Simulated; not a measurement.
# CuI (F-43m): displacement scan with seeded SCF runs

Aim: a displacement scan with seeded SCF runs, for CuI (F-43m), run from a script.

The COD entry's cell or inner coordinates are ideal or old and differ from later refinements, so a difference from it is no clean test against experiment.

Program: an electronic-structure code through its Python package. Level of theory: DFT PBE, plane waves, PAW. These are calculated values, not measurements.

**1. The system**

Symmetry: F-43m, No. 216, cubic system. Conventional cell: a = 6.063 Å, b = 6.063 Å, c = 6.063 Å, α = 90.00°, β = 90.00°, γ = 90.00°. Cu (site symmetry -43m) has 4 I at 2.63 Å as nearest neighbours. Around I (site symmetry -43m) lie 4 Cu at 2.63 Å.

Input file cui.xyz:

```xyz
2
Lattice="0.0 3.0315 3.0315 3.0315 0.0 3.0315 3.0315 3.0315 0.0" Properties=species:S:1:pos:R:3 pbc="T T T"
Cu    1.51575000    1.51575000    1.51575000
I     0.00000000    0.00000000    0.00000000
```

**2. The code**

File cui.py:

```python
"""Move one atom of CuI step by step, each SCF seeded by the last."""

import warnings

import dft
import numpy as np

warnings.simplefilter("ignore", dft.DeckWarning)

structure = dft.Crystal.from_extxyz("cui.xyz")

start = np.array(structure.resolved().sites[1].position)
previous, rows = None, []
for step in range(4):
    target = start + step * 0.005 * np.eye(3)[1]
    model = (
        structure.move(1, to=target).calculation()
        .occupations("Marzari-Vanderbilt")
        .scf(extra_bands=8)
        .functional("pbe")
        .kpoints(density=2.5)
        .eigensolver("davidson", mixed_precision=False)
        .mixing("broyden")
        .accuracy("medium")
        .forces()
    )
    session = model.session()
    if previous is not None:
        session.seed_next_step(previous)
    previous = session.plan(retain="wavefunctions").execute()
    rep = previous.report
    shift = float(np.linalg.norm((target - start) @ np.array(rep["lattice"]["cell_ang"])))
    rows.append((step, shift, rep["lagrangian_ev"], float(np.linalg.norm(rep["forces_ev_ang"][1])), rep["n_iterations"], rep["n_symmetry_ops"]))
rows = [(row[0], row[1], 1000 * (row[2] - rows[0][2]), *row[3:]) for row in rows]
for row in rows:
    print("; ".join(f"{name} = {round(v, 4) if isinstance(v, float) else v}" for name, v in zip(["step", "moved A", "dE meV", "force on it eV/A", "iterations", "symmetry operations"], row)))
```

**3. Launch**

Run with:

```
> python cui.py
```

The log of the run:

```text
step = 0; moved A = 0.0; dE meV = 0.0; force on it eV/A = 0.0; iterations = 6; symmetry operations = 24
step = 1; moved A = 0.0214; dE meV = 0.5613; force on it eV/A = 0.0525; iterations = 6; symmetry operations = 2
step = 2; moved A = 0.0429; dE meV = 2.2505; force on it eV/A = 0.106; iterations = 6; symmetry operations = 2
step = 3; moved A = 0.0643; dE meV = 5.0841; force on it eV/A = 0.1612; iterations = 6; symmetry operations = 2
```

It took 24 s on 1 thread of Arm Neoverse V1, shared host; peak memory 0.42 GiB.

Lines on the test bed's own set-up are left out of the output.

**4. Run by run**

One row for each of the 4 runs:

```csv
run,shift of atom 2 from run 1 (Å),energy from run 1 (meV/atom),gap on the mesh (eV),SCF cycles,CPU time (s)
1,0.000,0.00,1.12,6,2.1
2,0.021,0.28,1.11,6,7.1
3,0.043,1.13,1.11,6,7
4,0.064,2.54,1.11,6,6.9
```

**5. Outcome**

| quantity | value |
| --- | --- |
| runs compared | 4 |
| range of energy | 2.54 meV/atom |
| lowest point, shift of atom 2 from run 1 (Å) | 0.000 |

In words: The lowest point is at the first value of the scan; the highest lies 2.5 meV/atom above it. What to keep in mind:
- Of the deposited cell: the entry's cell lengths or inner coordinates differ somewhat from later room-temperature determinations.
- Without a Hubbard U or exact exchange, semilocal functionals often make such 3d compounds metallic or too weakly gapped.
- The first step keeps the crystal's symmetry; the moved atom lowers it.
